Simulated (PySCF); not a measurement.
# RbN (triplet) at other levels of theory

Aim: see what other levels and later steps give for RbN (triplet).

Computed with PySCF 2.14.0. Level: method and basis as typed in the scripts.

7 further runs of the same task are left out: 2 for a known fault of the program, 5 that didn't finish.

## Step 1: Starting geometry

RbN (triplet): 2 atoms, charge 0, spin multiplicity 3.

Bond lengths: Rb1–N2 2.443 Å.

## Step 2: The base run

input.py reads:

```python
from pyscf import gto, scf, mp

mol = gto.M(
    atom='Rb 0 0 0; N 0 0 2.443',
    basis='lanl2dz',
    ecp={'Rb': 'lanl2dz'},
    charge=0,
    spin=2,
    verbose=4,
)
mf = scf.UHF(mol)
mf.kernel()
mp.MP2(mf, frozen=1).kernel()
mf.dip_moment()
print('orbital energies (hartree):', [e[max(0, n-3):n+3].round(4) for e, n in zip(mf.mo_energy, mol.nelec)])
```

Launch:

```sh
$ OMP_NUM_THREADS=1 python input.py
```

The program printed:

```text
PySCF version 2.14.0

[INPUT] verbose = 4
[INPUT] num. atoms = 2
[INPUT] num. electrons = 16
[INPUT] charge = 0
[INPUT] spin (= nelec alpha-beta = 2S) = 2
[INPUT] symmetry False subgroup None
[INPUT] Mole.unit = angstrom
[INPUT] Symbol           X                Y                Z      unit          X                Y                Z       unit  Magmom
[INPUT]  1 Rb     0.000000000000   0.000000000000   0.000000000000 AA    0.000000000000   0.000000000000   0.000000000000 Bohr   0.0
[INPUT]  2 N      0.000000000000   0.000000000000   2.443000000000 AA    0.000000000000   0.000000000000   4.616600922312 Bohr   0.0

nuclear repulsion = 13.64640372
number of shells = 10
number of NR pGTOs = 48
number of NR cGTOs = 21
basis = lanl2dz
ecp = {'Rb': 'lanl2dz'}

******** <class 'pyscf.scf.uhf.UHF'> ********
method = UHF
initial guess = minao
damping factor = 0
level_shift factor = 0
DIIS = <class 'pyscf.scf.diis.CDIIS'>
diis_start_cycle = 1
diis_space = 8
diis_damp = 0
SCF conv_tol = 1e-09
SCF conv_tol_grad = None
SCF max_cycles = 50
direct_scf = True
direct_scf_tol = 1e-13
number electrons alpha = 9  beta = 7
Set gradient conv threshold to 3.16228e-05
init E= -77.5113069165291
[... the frontier-level lines of each cycle are left out ...]

cycle= 1 E= -77.8969492685329  delta_E= -0.386  |g|= 0.145  |ddm|= 1.18
cycle= 2 E= -77.9162419835268  delta_E= -0.0193  |g|= 0.0499  |ddm|= 0.209
cycle= 3 E= -77.9192285868863  delta_E= -0.00299  |g|= 0.0249  |ddm|= 0.0811
cycle= 4 E= -77.9203961600228  delta_E= -0.00117  |g|= 0.0129  |ddm|= 0.0533
cycle= 5 E= -77.9210866913885  delta_E= -0.000691  |g|= 0.00616  |ddm|= 0.0609
cycle= 6 E= -77.9213040329295  delta_E= -0.000217  |g|= 0.00298  |ddm|= 0.0374
cycle= 7 E= -77.9213892336961  delta_E= -8.52e-05  |g|= 0.000788  |ddm|= 0.0351
cycle= 8 E= -77.9213937153409  delta_E= -4.48e-06  |g|= 0.000203  |ddm|= 0.00795
cycle= 9 E= -77.9213940875197  delta_E= -3.72e-07  |g|= 4.85e-05  |ddm|= 0.00252
cycle= 10 E= -77.9213940978706  delta_E= -1.04e-08  |g|= 9.9e-06  |ddm|= 0.000403
cycle= 11 E= -77.9213940980407  delta_E= -1.7e-10  |g|= 2.13e-06  |ddm|= 5.63e-05
Extra cycle  E= -77.9213940980504  delta_E= -9.69e-12  |g|= 1.09e-06  |ddm|= 4.44e-06
converged SCF energy = -77.9213940980504  <S^2> = 2.0599646  2S+1 = 3.0397135

******** <class 'pyscf.mp.ump2.UMP2'> ********
nocc = (np.int64(8), np.int64(6)), nmo = (20, 20)
frozen orbitals 1
E(UMP2) = -77.9782667763696  E_corr = -0.0568726783191944
E(SCS-UMP2) = -77.9760562937651  E_corr = -0.0546621957146826
E_corr(same-spin) = -0.0156750210788661
E_corr(oppo-spin) = -0.0411976572403283
Dipole moment(X, Y, Z, Debye):  0.00000,  0.00000, -10.18884
orbital energies (hartree): [array([-0.3463, -0.3454, -0.286 , -0.0034,  0.0221,  0.0243]), array([-0.7909, -0.6056, -0.157 , -0.0058,  0.0208,  0.0263])]
```

Wall time 0.88 s (1 thread of Intel Xeon Platinum 8375C at 2.90GHz, shared host); peak memory 0.11 GiB.

It gives: E(SCF) = -77.921394 Eh, 11 cycles, E(MP2) − E(SCF) = -0.05687 Eh, ⟨S²⟩ = 2.060, μ = 10.19 D (of the SCF density).

The bond length is a typed value, not an optimised one. The triplet is typed in the script; nothing here shows that it is the ground state.

## Step 3: MP2

Variant 1 changes frozen orbitals: 1 → none.

Edit input.py of step 2 so:

```diff
@@ -12,3 +12,3 @@
 mf.kernel()
-mp.MP2(mf, frozen=1).kernel()
+mp.MP2(mf).kernel()
 mf.dip_moment()
```

Launch:

```sh
$ OMP_NUM_THREADS=1 python input.py
```

The program printed:

```text
[... 36 set-up lines left out, the same as in an earlier log ...]
init E= -77.5113069165291
[... the frontier-level lines of each cycle are left out ...]

cycle= 1 E= -77.8969492685329  delta_E= -0.386  |g|= 0.145  |ddm|= 1.18
cycle= 2 E= -77.9162419835268  delta_E= -0.0193  |g|= 0.0499  |ddm|= 0.209
cycle= 3 E= -77.9192285868863  delta_E= -0.00299  |g|= 0.0249  |ddm|= 0.0811
cycle= 4 E= -77.9203961600228  delta_E= -0.00117  |g|= 0.0129  |ddm|= 0.0533
cycle= 5 E= -77.9210866913885  delta_E= -0.000691  |g|= 0.00616  |ddm|= 0.0609
cycle= 6 E= -77.9213040329295  delta_E= -0.000217  |g|= 0.00298  |ddm|= 0.0374
cycle= 7 E= -77.9213892336961  delta_E= -8.52e-05  |g|= 0.000788  |ddm|= 0.0351
cycle= 8 E= -77.9213937153409  delta_E= -4.48e-06  |g|= 0.000203  |ddm|= 0.00795
cycle= 9 E= -77.9213940875197  delta_E= -3.72e-07  |g|= 4.85e-05  |ddm|= 0.00252
cycle= 10 E= -77.9213940978706  delta_E= -1.04e-08  |g|= 9.9e-06  |ddm|= 0.000403
cycle= 11 E= -77.9213940980407  delta_E= -1.7e-10  |g|= 2.13e-06  |ddm|= 5.63e-05
Extra cycle  E= -77.9213940980504  delta_E= -9.69e-12  |g|= 1.09e-06  |ddm|= 4.44e-06
converged SCF energy = -77.9213940980504  <S^2> = 2.0599646  2S+1 = 3.0397135

******** <class 'pyscf.mp.ump2.UMP2'> ********
nocc = (np.int64(9), np.int64(7)), nmo = (21, 21)
E(UMP2) = -77.9789895822417  E_corr = -0.0575954841912458
E(SCS-UMP2) = -77.976797324986  E_corr = -0.0554032269355606
E_corr(same-spin) = -0.0158207931853089
E_corr(oppo-spin) = -0.0417746910059369
Dipole moment(X, Y, Z, Debye):  0.00000,  0.00000, -10.18884
orbital energies (hartree): [array([-0.3463, -0.3454, -0.286 , -0.0034,  0.0221,  0.0243]), array([-0.7909, -0.6056, -0.157 , -0.0058,  0.0208,  0.0263])]
```

Run time: 0.91 s. Hardware: 1 thread of Intel Xeon Platinum 8375C at 2.90GHz, shared host.

Outcome: E(SCF) = -77.921394 Eh (no change), 11 cycles, E(MP2) − E(SCF) = -0.05760 Eh, ⟨S²⟩ = 2.060, μ = 10.19 D (of the SCF density).

## Step 4: 0.5*hf+0.5*b88,lyp (UKS)

Variant 2 changes functional: none (Hartree–Fock) → 0.5*hf+0.5*b88,lyp; SCF type: UHF → UKS; step after the SCF: mp2 → analyze.

Edit input.py of step 2 so:

```diff
@@ -1,2 +1,2 @@
-from pyscf import gto, scf, mp
+from pyscf import gto, dft
 
@@ -10,5 +10,5 @@
 )
-mf = scf.UHF(mol)
+mf = dft.UKS(mol, xc='0.5*hf+0.5*b88,lyp')
 mf.kernel()
-mp.MP2(mf, frozen=1).kernel()
+mf.mulliken_pop()
 mf.dip_moment()
```

Launch:

```sh
$ OMP_NUM_THREADS=1 python input.py
```

The program printed:

```text
[... 20 set-up lines left out, the same as in an earlier log ...]
******** <class 'pyscf.dft.uks.UKS'> ********
method = UKS
[... 13 set-up lines left out, the same as in an earlier log ...]
XC library pyscf.dft.libxc version 7.0.0
    S. Lehtola, C. Steigemann, M. J.T. Oliveira, and M. A.L. Marques.,  SoftwareX 7, 1–5 (2018)
XC functionals = 0.5*hf+0.5*b88,lyp
    A. D. Becke.,  Phys. Rev. A 38, 3098 (1988)
    C. Lee, W. Yang, and R. G. Parr.,  Phys. Rev. B 37, 785 (1988)
    B. Miehlich, A. Savin, H. Stoll, and H. Preuss.,  Chem. Phys. Lett. 157, 200 (1989)
radial grids:
    Treutler-Ahlrichs [JCP 102, 346 (1995); DOI:10.1063/1.469408] (M4) radial grids
[... 1 set-up line left out, the same as in an earlier log ...]
becke partition: Becke, JCP 88, 2547 (1988); DOI:10.1063/1.454033
pruning grids: <function nwchem_prune>
grids dens level: 3
symmetrized grids: False
atomic radii adjust function: <function treutler_atomic_radii_adjust>
small_rho_cutoff = 0
[... 1 set-up line left out, the same as in an earlier log ...]
tot grids = 35816
init E= -78.1818882049258
[... the frontier-level lines of each cycle are left out ...]

cycle= 1 E= -78.3595837063649  delta_E= -0.178  |g|= 0.173  |ddm|= 1.18
cycle= 2 E= -78.3679108394484  delta_E= -0.00833  |g|= 0.173  |ddm|= 0.454
cycle= 3 E= -78.3875813281444  delta_E= -0.0197  |g|= 0.0223  |ddm|= 0.22
cycle= 4 E= -78.3883786821168  delta_E= -0.000797  |g|= 0.00651  |ddm|= 0.0537
cycle= 5 E= -78.3885660910751  delta_E= -0.000187  |g|= 0.00302  |ddm|= 0.0349
cycle= 6 E= -78.3886091265321  delta_E= -4.3e-05  |g|= 0.001  |ddm|= 0.0194
cycle= 7 E= -78.3886147025164  delta_E= -5.58e-06  |g|= 6.65e-05  |ddm|= 0.00972
cycle= 8 E= -78.3886147104295  delta_E= -7.91e-09  |g|= 2.47e-05  |ddm|= 0.000215
cycle= 9 E= -78.3886147113019  delta_E= -8.72e-10  |g|= 2.36e-06  |ddm|= 8.81e-05
Extra cycle  E= -78.3886147113119  delta_E= -1e-11  |g|= 1.88e-06  |ddm|= 6.43e-06
converged SCF energy = -78.3886147113119  <S^2> = 2.0366421  2S+1 = 3.0243294
 ** Mulliken pop       alpha | beta **
pop of  0 Rb 4s        1.00198 | 1.00192
pop of  0 Rb 5s        0.03923 | 0.01395
pop of  0 Rb 6s       -0.00825 | -0.00064
pop of  0 Rb 4px       0.99741 | 0.99696
pop of  0 Rb 4py       0.99750 | 0.99779
pop of  0 Rb 4pz       1.00221 | 0.99874
pop of  0 Rb 5px       0.02078 | 0.02507
pop of  0 Rb 5py       0.02950 | 0.09040
pop of  0 Rb 5pz       0.01008 | 0.01535
pop of  0 Rb 6px      -0.00199 | 0.00030
pop of  0 Rb 6py      -0.00208 | 0.00462
pop of  0 Rb 6pz       0.00073 | -0.00131
pop of  1 N 1s        0.99959 | 0.99974
pop of  1 N 2s        0.47877 | 0.42120
pop of  1 N 3s        0.50987 | 0.54830
pop of  1 N 2px       0.65962 | 0.09874
pop of  1 N 2py       0.63704 | 0.41338
pop of  1 N 2pz       0.68512 | 0.00503
pop of  1 N 3px       0.32418 | 0.07161
pop of  1 N 3py       0.33805 | 0.30113
pop of  1 N 3pz       0.28065 | -0.00230
In total             9.00000 | 7.00000
 ** Mulliken atomic charges   ( Nelec_alpha | Nelec_beta ) **
charge of  0Rb =      0.76974  (     4.08710      4.14316 )
charge of  1N =     -0.76974  (     4.91290      2.85684 )
Dipole moment(X, Y, Z, Debye): -0.00000, -0.00000, -9.80149
orbital energies (hartree): [array([-0.2377, -0.2347, -0.1845, -0.0428,  0.0043,  0.0063]), array([-0.7027, -0.5312, -0.115 , -0.0438,  0.0042,  0.0088])]
```

Wall time 1.5 s (1 thread of Intel Xeon Platinum 8375C at 2.90GHz, shared host); peak memory 0.15 GiB.

This run: E(SCF) = -78.388615 Eh, 9 cycles, ⟨S²⟩ = 2.037, μ = 9.80 D.

## Step 5: Comparison

```csv
run,E(SCF) (hartree),from base (eV),cycles,"gap, α spin (eV)",SCF dipole (D),after the SCF
base,-77.921394,0,11,7.69,10.19,"MP2 correlation -1.548 eV, core frozen"
MP2,-77.921394,0.0000,11,7.69,10.19,MP2 correlation -1.567 eV
"0.5*hf+0.5*b88,lyp (UKS)",-78.388615,not comparable,9,3.86,9.80,n/a
```

Wall time on 1 thread of Intel Xeon Platinum 8375C at 2.90GHz, shared host, start-up included: base 0.88 s; MP2 0.91 s; 0.5*hf+0.5*b88,lyp (UKS) 1.5 s.

**Reading.** Total energies of different functionals can't be compared with each other; differences within one functional can.
